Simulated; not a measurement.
Wanted: the native input for a run.

```
Task                  : relaxation of cell and atoms
Functional            : r2SCAN
Potentials or basis   : built-in PAW
Cutoff                : 500 eV (not typed: the program's choice for these potentials)
k mesh                : 10 × 10 × 10
Occupations           : fermi-dirac, width 0.05 eV
Spin                  : no spin polarisation
Target pressure       : 20 GPa
Target pressure (GPa) : 20
```

Crystal: SBr3.

```xyz
4
Lattice="-1.9415 1.9415 8.1206 1.9415 -1.9415 8.1206 1.9415 1.9415 -8.1206" Properties=species:S:1:pos:R:3 pbc="T T T"
Br    0.0000    0.0000    8.1206
Br    1.9415    0.0000    4.0603
Br    0.0000    1.9415    4.0603
S     0.0000    0.0000    0.0000
```

The cell comes from a database or a generator and needn't be the stable form of this composition.

The input as run:

input.yaml

```yaml
crystal:
  lattice:
    - [-1.941519, 1.941519, 8.12064]
    - [1.941519, -1.941519, 8.12064]
    - [1.941519, 1.941519, -8.12064]
  atoms:
    - { symbol: Br, position: [0.5, 0.5, 0.0] }
    - { symbol: Br, position: [0.25, 0.75, 0.5] }
    - { symbol: Br, position: [0.75, 0.25, 0.5] }
    - { symbol: S, position: [0.0, 0.0, 0.0] }
hamiltonian:
  xc: r2scan
  pseudopotentials: { kind: paw }
kpoints:
  mp_grid: { grid: [10, 10, 10] }
scf:
  occupations: { method: fermi_dirac, width: 0.05 }
output:
  forces: true
  stress: true
  eigenvalues: true
  write_density: true
  write_potential: true
  elf: true
  volumetric_format: npy
relax:
  f_tol: 0.01
  max_steps: 40
  cell: { stress_tol: 0.05, p_target: 20.0 }
```

Potentials or basis: built-in PAW.

Run with:

```console
$ dft run input.yaml --threads 2 --pin off --max-ram 5632MiB --backend cpu --events-out ev --progress --plain --runs-dir out
```

Results of the run:

```json
{"Relaxed volume": "18.85 Å³/atom", "Relaxed cell": "a = 6.233 Å, b = 6.233 Å, c = 6.233 Å, α = 145.99°, β = 145.99°, γ = 48.86°", "Space group after relaxing (to 0.05 Å)": "I4/mmm (No. 139)", "Energy change on relaxing (the enthalpy is what falls)": "+330.0 meV/atom", "Ionic steps": "9", "Pressure after relaxing": "20.0 GPa", "Band gap on the k mesh": "none (metal or under the smearing width)"}
```

Caveat: the volume moved by over 15 %; the plane-wave basis is chosen anew once the cell has moved, so the energies of steps on either side of that aren't comparable; an odd number of electrons without spin polarisation forces a metal; a magnetic or distorted state may lie lower; the PAW data sets come from PBE, with cores solved anew for the run's functional, which leaves a small shift of forces and pressure.

Wall time 2.4 min on 2 threads of Arm Neoverse V2 (shared host), peak memory 0.93 GiB.
